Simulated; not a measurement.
# LaSi2Ir2: relaxation and properties

This session takes LaSi2Ir2 and sets out to relax cell and atoms and compute bands, density of states and charges.

Computed with an electronic-structure code (DFT LDA, scalar-relativistic, plane waves, PAW, unless a step's input says otherwise).

**Experimental background.**

From “Superconductivity in the YIr2Si2 and LaIr2Si2 Polymorphs”, 2012, arxiv:1205.6667, for a powder of LaSi2Ir2 at 300 K: lattice constant a 4.1111 ± 0.0001 Å; lattice constant c 10.3001 ± 0.0003 Å.

How close the calculation comes is told below.

### Step 1. The system as given

The structure is tetragonal, space group I4/mmm (No. 139). The conventional cell has a = 4.094 Å, b = 4.094 Å, c = 10.248 Å, α = 90.00°, β = 90.00°, γ = 90.00°. La (site symmetry 4/mmm) has 8 Si at 3.17 Å and 8 Ir at 3.28 Å as nearest neighbours. Si (site symmetry 4mm) is surrounded by 4 Ir at 2.40 Å and 1 Si at 2.60 Å and 4 La at 3.17 Å. Ir (site symmetry -4m2) is surrounded by 4 Si at 2.40 Å.

Structure file:

```
La Si Ir
1.0
    -2.04700    2.04700    5.12400
     2.04700   -2.04700    5.12400
     2.04700    2.04700   -5.12400
La Si Ir
1 2 2
Direct
  0.00000 0.00000 0.00000
  0.37300 0.37300 0.00000
  0.62700 0.62700 0.00000
  0.75000 0.25000 0.50000
  0.25000 0.75000 0.50000
```

Source of the structure: the Crystallography Open Database.

### Step 2. Probe: one point at the start

Contents of input.yaml:

```yaml
crystal:
  lattice:
    - [-2.047, 2.047, 5.124]
    - [2.047, -2.047, 5.124]
    - [2.047, 2.047, -5.124]
  atoms:
    - { symbol: La, position: [0.0, 0.0, 0.0] }
    - { symbol: Si, position: [0.373, 0.373, 0.0] }
    - { symbol: Si, position: [0.627, 0.627, 0.0] }
    - { symbol: Ir, position: [0.75, 0.25, 0.5] }
    - { symbol: Ir, position: [0.25, 0.75, 0.5] }
basis:
  ecutwfc: 420
kpoints:
  mp_grid: { grid: [6, 6, 6] }
hamiltonian:
  xc: lda
scf:
  occupations: { method: gaussian, width: 0.1 }
output:
  forces: true
  stress: true
  eigenvalues: true
```

On the command line:

```console
$ dft run input.yaml --threads 2 --pin off --max-ram 5120MiB --backend cpu --events-out ev --progress --plain --runs-dir out
```

The log of the run, cut to the lines that bear on the results:

```text
[...]
SCF converged after 6 iterations
Free energy (F): -30625.591711 eV
[...]
E sigma→0 (E₀):  -30625.585617 eV
Entropy (-TS):   -0.012188 eV (-2.438 meV/atom)
Fermi energy:    16.484135 eV
[...]
--- Forces (eV/Å), atoms counted from 1 ---
  atom   1  La     0.00000000     0.00000000     0.00000000
  atom   2  Si    -0.00000000     0.00000000    -0.11893480
  atom   3  Si     0.00000000     0.00000000     0.11893480
  atom   4  Ir     0.00000000    -0.00000000     0.00000000
  atom   5  Ir     0.00000000     0.00000000     0.00000000
[...]
--- Stress (GPa, compression-positive) ---
       -2.658732       0.000000       0.000000
        0.000000      -2.658732       0.000000
        0.000000       0.000000      -2.741541
  P = ⅓ Tr σ = -2.6863 GPa (-26.863 kbar)
--- Band table (eV; the first three rows and the last of 30) ---
[...]
```

Run time: 2 s. Hardware: 2 threads of Intel Xeon Platinum 8488C (Sapphire Rapids), shared host; peak memory 0.47 GiB.

Read-out: pressure -2.7 GPa, largest force 0.12 eV/Å, gap on this mesh none (metal). By this gap the next run takes a mesh of 12×12×12.

(Part 1 of 3 ends here.)
